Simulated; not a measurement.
# CH₃Ge (doublet): one geometry, many settings at a displaced geometry (v2), part 2 of 2

Gaussian basis; the settings change from run to run.

**8. CCSD/cc-pVDZ**

Contents of in.yaml:

```yaml
crystal:
  periodic: [false, false, false]
  atoms:
    - {symbol: Ge, position_ang: [0.014125, 0.033324, 0.309472]}
    - {symbol: C, position_ang: [-0.089496, -0.052982, -1.560519]}
    - {symbol: H, position_ang: [0.287461, -1.495464, 0.654892]}
    - {symbol: H, position_ang: [-0.381127, -0.981871, -2.076390]}
    - {symbol: H, position_ang: [0.142151, 0.707110, -2.286194]}
basis:
  gaussian: {orbitals: cc-pVDZ}
magnetization: {spin_polarized: false, initial_magnetization: 1}
hamiltonian: {xc: {name: PBE}}
correlation: {method: ccsd, electrons: outside_noble_gas}
accuracy: high
```

The run is started by

```
$ dft run in.yaml --threads 1 --pin off --events-out ev --progress --plain --max-ram 2393MiB
```

The program printed:

```text
Functional definition: PBE
  name "PBE"
  cite "Perdew, Burke & Ernzerhof, Phys. Rev. Lett. 77, 3865 (1996) doi:10.1103/PhysRevLett.77.3865"
  parent pbe
  parameter kappa = 0.804
  parameter beta = 0.06672455060314922
  exchange = pbe_x(kappa = kappa, mu = beta*pi^2/3)
  correlation = pbe_c(beta = beta)
1215 factors; integrals over basis functions are off by at most 4.4e-9 eV
mean field evaluation 1: about -57576.6709 eV, gradient 6.5e1 eV
mean field evaluation 2: about -57576.6666 eV, gradient 6.5e1 eV
mean field evaluation 4: about -57587.0220 eV, gradient 2.2e1 eV
mean field evaluation 8: about -57590.2217 eV, gradient 5.4e-1 eV
mean field evaluation 16: about -57590.2235 eV, gradient 4.5e-4 eV
mean field evaluation 32: about -57590.0563 eV, gradient 1.1e0 eV
mean field evaluation 64: about -57584.3874 eV, gradient 1.2e1 eV
mean field -57590.22350445 eV, -2116.4016777329 hartree, gradient 1.9e-8 eV, S^2 0.750000; 4 other end points of the search recorded, 0 dependent functions left out
mean field evaluation 96: about -57547.7732 eV, gradient 3.9e0 eV
mean field evaluation 128: about -57547.6238 eV, gradient 4.5e0 eV
15 core orbitals not correlated: weight in the atoms' cores, before any rotation towards them, 0.999 or more for the frozen orbitals, at most 0.000 for the correlated occupied ones
reference -57546.94785522 eV, -2114.8113269572 hartree; 6, 5 occupied and 35, 36 virtual orbitals, 1215 factors
second order -6.38591979 eV of doubles, -0.46777980 eV of singles
cycle   1  -6.99067517 eV  change   -1.4e-1 eV  update   9.2e-2
cycle   2  -7.25638687 eV  change   -2.7e-1 eV  update   4.2e-2
cycle   3  -7.37880702 eV  change   -1.2e-1 eV  update   2.0e-2
cycle   4  -7.38755876 eV  change   -8.8e-3 eV  update   9.0e-3
cycle   5  -7.39133273 eV  change   -3.8e-3 eV  update   4.9e-3
cycle   6  -7.39145616 eV  change   -1.2e-4 eV  update   3.0e-3
cycle   7  -7.39342372 eV  change   -2.0e-3 eV  update   2.4e-3
cycle   8  -7.39556029 eV  change   -2.1e-3 eV  update   1.8e-3
cycle   9  -7.39622240 eV  change   -6.6e-4 eV  update   1.2e-3
cycle  10  -7.39733322 eV  change   -1.1e-3 eV  update   7.8e-4
cycle  11  -7.39755200 eV  change   -2.2e-4 eV  update   4.7e-4
cycle  12  -7.39789989 eV  change   -3.5e-4 eV  update   2.5e-4
cycle  13  -7.39780039 eV  change    9.9e-5 eV  update   9.8e-5
cycle  14  -7.39775050 eV  change    5.0e-5 eV  update   4.3e-5
cycle  15  -7.39779271 eV  change   -4.2e-5 eV  update   2.2e-5
cycle  16  -7.39777618 eV  change    1.7e-5 eV  update   1.0e-5
cycle  17  -7.39778097 eV  change   -4.8e-6 eV  update   4.6e-6
cycle  18  -7.39777789 eV  change    3.1e-6 eV  update   1.8e-6
cycle  19  -7.39777768 eV  change    2.1e-7 eV  update   7.6e-7
cycle  20  -7.39777786 eV  change   -1.7e-7 eV  update   3.7e-7
cycle  21  -7.39777800 eV  change   -1.4e-7 eV  update   2.1e-7
cycle  22  -7.39777810 eV  change   -9.9e-8 eV  update   1.2e-7
cycle  23  -7.39777812 eV  change   -2.2e-8 eV  update   8.0e-8
cycle  24  -7.39777815 eV  change   -3.1e-8 eV  update   5.2e-8
cycle  25  -7.39777811 eV  change    4.1e-8 eV  update   3.5e-8
cycle  26  -7.39777836 eV  change   -2.5e-7 eV  update   1.5e-7
cycle  27  -7.39777838 eV  change   -1.7e-8 eV  update   7.6e-8
cycle  28  -7.39777839 eV  change   -1.3e-8 eV  update   3.4e-8
cycle  29  -7.39777839 eV  change   7.0e-10 eV  update   1.9e-8
cycle  30  -7.39777838 eV  change    6.7e-9 eV  update   8.1e-9
cycle  31  -7.39777838 eV  change    2.9e-9 eV  update   3.8e-9
cycle  32  -7.39777838 eV  change    4.4e-9 eV  update   2.1e-9
cycle  33  -7.39777838 eV  change   8.1e-11 eV  update   1.1e-9
Total energy: -57554.34563360 eV, -2115.0831902981 hartree
```

Wall time 20 s (1 thread of Arm Neoverse N1, shared host).

From the report: correlation -7.3978 eV; T1 0.041; largest double amplitude 0.11. The orbitals are Kohn-Sham ones, so correlation energy and T1 don't compare with those on Hartree-Fock orbitals.

**9. CCSD/6-31G**

in.yaml, as its differences from that of step 8:

```diff
@@ -9,6 +9,5 @@
 basis:
-  gaussian: {orbitals: cc-pVDZ}
-magnetization: {spin_polarized: false, initial_magnetization: 1}
-hamiltonian: {xc: {name: PBE}}
+  gaussian: {orbitals: 6-31G}
+magnetization: {spin_polarized: true, initial_magnetization: 1}
+hamiltonian: {xc: {name: B3LYP}}
 correlation: {method: ccsd, electrons: outside_noble_gas}
-accuracy: high
```

Same command.

The program printed:

```text
Functional definition: B3LYP
  name "B3LYP"
  cite "Stephens, Devlin, Chabalowski & Frisch, J. Phys. Chem. 98, 11623 (1994) doi:10.1021/j100096a001"
  cite "Becke, Phys. Rev. A 38, 3098 (1988) doi:10.1103/PhysRevA.38.3098"
  cite "Lee, Yang & Parr, Phys. Rev. B 37, 785 (1988) doi:10.1103/PhysRevB.37.785"
  cite "Vosko, Wilk & Nusair, Can. J. Phys. 58, 1200 (1980) doi:10.1139/p80-159"
  parameter a0 = 0.2
  parameter ax = 0.72
  parameter ac = 0.81
  exchange = (1 - a0 - ax)*slater_x + ax*b88_x + a0*exact_x
  correlation = (1 - ac)*vwn_rpa_c + ac*lyp_c
473 factors; integrals over basis functions are off by at most 4.8e-4 eV
mean field evaluation 1: about -57583.9563 eV, gradient 3.9e1 eV
mean field evaluation 2: about -57583.9811 eV, gradient 3.9e1 eV
mean field evaluation 4: about -57591.6663 eV, gradient 9.8e0 eV
mean field evaluation 8: about -57592.8126 eV, gradient 5.8e-1 eV
mean field evaluation 16: about -57592.8454 eV, gradient 1.7e-2 eV
mean field evaluation 32: about -57592.6152 eV, gradient 1.2e0 eV
mean field evaluation 64: about -57591.9802 eV, gradient 5.3e0 eV
mean field -57592.84539872 eV, -2116.4980305701 hartree, gradient 2.5e-6 eV, S^2 0.800723; 4 other end points of the search recorded, 0 dependent functions left out
15 core orbitals not correlated: weight in the atoms' cores, before any rotation towards them, 0.996 or more for the frozen orbitals, at most 0.001 for the correlated occupied ones
reference -57538.88718105 eV, -2114.5151026452 hartree; 6, 5 occupied and 23, 24 virtual orbitals, 473 factors
second order -3.68285305 eV of doubles, -0.28426244 eV of singles
cycle   1  -4.20126578 eV  change   -2.4e-1 eV  update   7.5e-2
cycle   2  -4.40783130 eV  change   -2.1e-1 eV  update   3.0e-2
cycle   3  -4.48814456 eV  change   -8.0e-2 eV  update   2.0e-2
cycle   4  -4.50074918 eV  change   -1.3e-2 eV  update   1.4e-2
cycle   5  -4.50889060 eV  change   -8.1e-3 eV  update   1.1e-2
cycle   6  -4.51415806 eV  change   -5.3e-3 eV  update   8.6e-3
cycle   7  -4.51886352 eV  change   -4.7e-3 eV  update   6.5e-3
cycle   8  -4.52086857 eV  change   -2.0e-3 eV  update   4.4e-3
cycle   9  -4.52258483 eV  change   -1.7e-3 eV  update   2.9e-3
cycle  10  -4.52349881 eV  change   -9.1e-4 eV  update   1.5e-3
cycle  11  -4.52370866 eV  change   -2.1e-4 eV  update   7.4e-4
cycle  12  -4.52365283 eV  change    5.6e-5 eV  update   3.5e-4
cycle  13  -4.52366368 eV  change   -1.1e-5 eV  update   1.7e-4
cycle  14  -4.52365104 eV  change    1.3e-5 eV  update   7.8e-5
cycle  15  -4.52368250 eV  change   -3.1e-5 eV  update   3.0e-5
cycle  16  -4.52369406 eV  change   -1.2e-5 eV  update   1.2e-5
cycle  17  -4.52370345 eV  change   -9.4e-6 eV  update   6.2e-6
cycle  18  -4.52370742 eV  change   -4.0e-6 eV  update   2.9e-6
Total energy: -57543.41088847 eV, -2114.6813458266 hartree
```

Wall time 7 s (1 thread of Arm Neoverse N1, shared host).

From the report: ⟨S²⟩ of the determinant 0.801 (pure doublet: 0.75); correlation -4.5237 eV; T1 0.038; largest double amplitude 0.17. The orbitals are Kohn-Sham ones, so correlation energy and T1 don't compare with those on Hartree-Fock orbitals.

**10. CCSD(T) on UHF/6-31G***

in.yaml, as its differences from that of step 9:

```diff
@@ -9,5 +9,5 @@
 basis:
-  gaussian: {orbitals: 6-31G}
+  gaussian: {orbitals: "6-31G*"}
 magnetization: {spin_polarized: true, initial_magnetization: 1}
-hamiltonian: {xc: {name: B3LYP}}
-correlation: {method: ccsd, electrons: outside_noble_gas}
+correlation: {method: ccsd_t, electrons: outside_noble_gas}
+scf: {lower_state_search: off}
```

Same command.

The program printed:

```text
Functional definition: HF
  name "HF"
  cite "Fock, Z. Phys. 61, 126 (1930) doi:10.1007/BF01340294"
  parent pbe
  exchange = exact_x
  correlation = 0
these checks for a lower state are left out or cut short: stability, starts, cluster_reference, orbital_swaps, neighbouring_geometries, increment
548 factors; integrals over basis functions are off by at most 6.4e-4 eV
mean field evaluation 1: about -57538.4738 eV, gradient 1.7e1 eV
mean field evaluation 2: about -57538.4866 eV, gradient 1.7e1 eV
mean field evaluation 4: about -57540.6388 eV, gradient 2.7e0 eV
mean field evaluation 8: about -57541.3251 eV, gradient 6.4e-1 eV
mean field evaluation 16: about -57541.3588 eV, gradient 2.6e-6 eV
mean field -57541.35875446 eV, -2114.6059312928 hartree, gradient 2.6e-6 eV, S^2 1.044883; 0 other end points of the search recorded, 0 dependent functions left out
15 core orbitals not correlated: weight in the atoms' cores, before any rotation towards them, 0.999 or more for the frozen orbitals, at most 0.001 for the correlated occupied ones
reference -57541.35875446 eV, -2114.6059312928 hartree; 6, 5 occupied and 35, 36 virtual orbitals, 548 factors
second order -4.62033076 eV of doubles, -0.00000000 eV of singles
cycle   1  -5.21958598 eV  change   -6.0e-1 eV  update   7.8e-2
cycle   2  -5.52129140 eV  change   -3.0e-1 eV  update   4.0e-2
cycle   3  -5.59100502 eV  change   -7.0e-2 eV  update   2.7e-2
cycle   4  -5.62149748 eV  change   -3.0e-2 eV  update   1.8e-2
cycle   5  -5.64163673 eV  change   -2.0e-2 eV  update   1.0e-2
cycle   6  -5.65166278 eV  change   -1.0e-2 eV  update   5.3e-3
cycle   7  -5.65396813 eV  change   -2.3e-3 eV  update   3.5e-3
cycle   8  -5.65631634 eV  change   -2.3e-3 eV  update   2.8e-3
cycle   9  -5.65699534 eV  change   -6.8e-4 eV  update   2.3e-3
cycle  10  -5.65887011 eV  change   -1.9e-3 eV  update   1.6e-3
cycle  11  -5.65947052 eV  change   -6.0e-4 eV  update   8.1e-4
cycle  12  -5.65924535 eV  change    2.3e-4 eV  update   3.8e-4
cycle  13  -5.65905093 eV  change    1.9e-4 eV  update   1.8e-4
cycle  14  -5.65903242 eV  change    1.9e-5 eV  update   7.8e-5
cycle  15  -5.65913149 eV  change   -9.9e-5 eV  update   4.1e-5
cycle  16  -5.65913420 eV  change   -2.7e-6 eV  update   1.6e-5
cycle  17  -5.65913032 eV  change    3.9e-6 eV  update   6.4e-6
perturbative correction -0.18588614 eV, -0.0068311896 hartree
Total energy: -57547.20377092 eV, -2114.8207316857 hartree
Checks for a lower state left out: stability, starts, cluster_reference, orbital_swaps, neighbouring_geometries, increment
```

It took 2.7 s on 1 thread of Arm Neoverse N1, shared host.

From the report: ⟨S²⟩ of the determinant 1.045 (pure doublet: 0.75); correlation -5.8450 eV; T1 0.049; largest double amplitude 0.10.

**11. The runs in one table**

 † marks a result that the program doubts.

| level | correlated | functions | energy (eV) | time |
| --- | --- | --- | --- | --- |
| HF/6-31G* |  | 56 | -57541.1090 | 1.5 s |
| BCCD on UHF/STO-3G † | outside noble gas | 26 | -56895.9798 | 3 s |
| CCSD/cc-pVDZ (on r2SCAN orbitals) | outside noble gas | 56 | -57554.4318 | 6.5 s |
| CCSD on ROHF/def2-SVP | outside noble gas | 61 | -57547.5142 | 12 s |
| HF/def2-SVP |  | 61 | -57541.0502 | 1.6 s |
| MP2 on UHF/6-31G | outside noble gas | 44 | -57542.6315 | 1.6 s |
| CCSD/cc-pVDZ (on PBE orbitals) | outside noble gas | 56 | -57554.3456 | 20 s |
| CCSD/6-31G (on B3LYP orbitals) | outside noble gas | 44 | -57543.4109 | 7 s |
| CCSD(T) on UHF/6-31G* | outside noble gas | 56 | -57547.2038 | 2.7 s |

**12. Outcome**

This closing draws on all 2 parts.

| quantity | value |
| --- | --- |
| runs | 9 |
| quickest | HF/6-31G*, 1.5 s |
| slowest | CCSD/cc-pVDZ (on PBE orbitals), 20 s |

Total energies in different bases, with other cores or another treatment of relativity can't be set against each other. CCSD/cc-pVDZ (on PBE orbitals) took 13 times as long as HF/6-31G*; the jobs differ in more than the method.
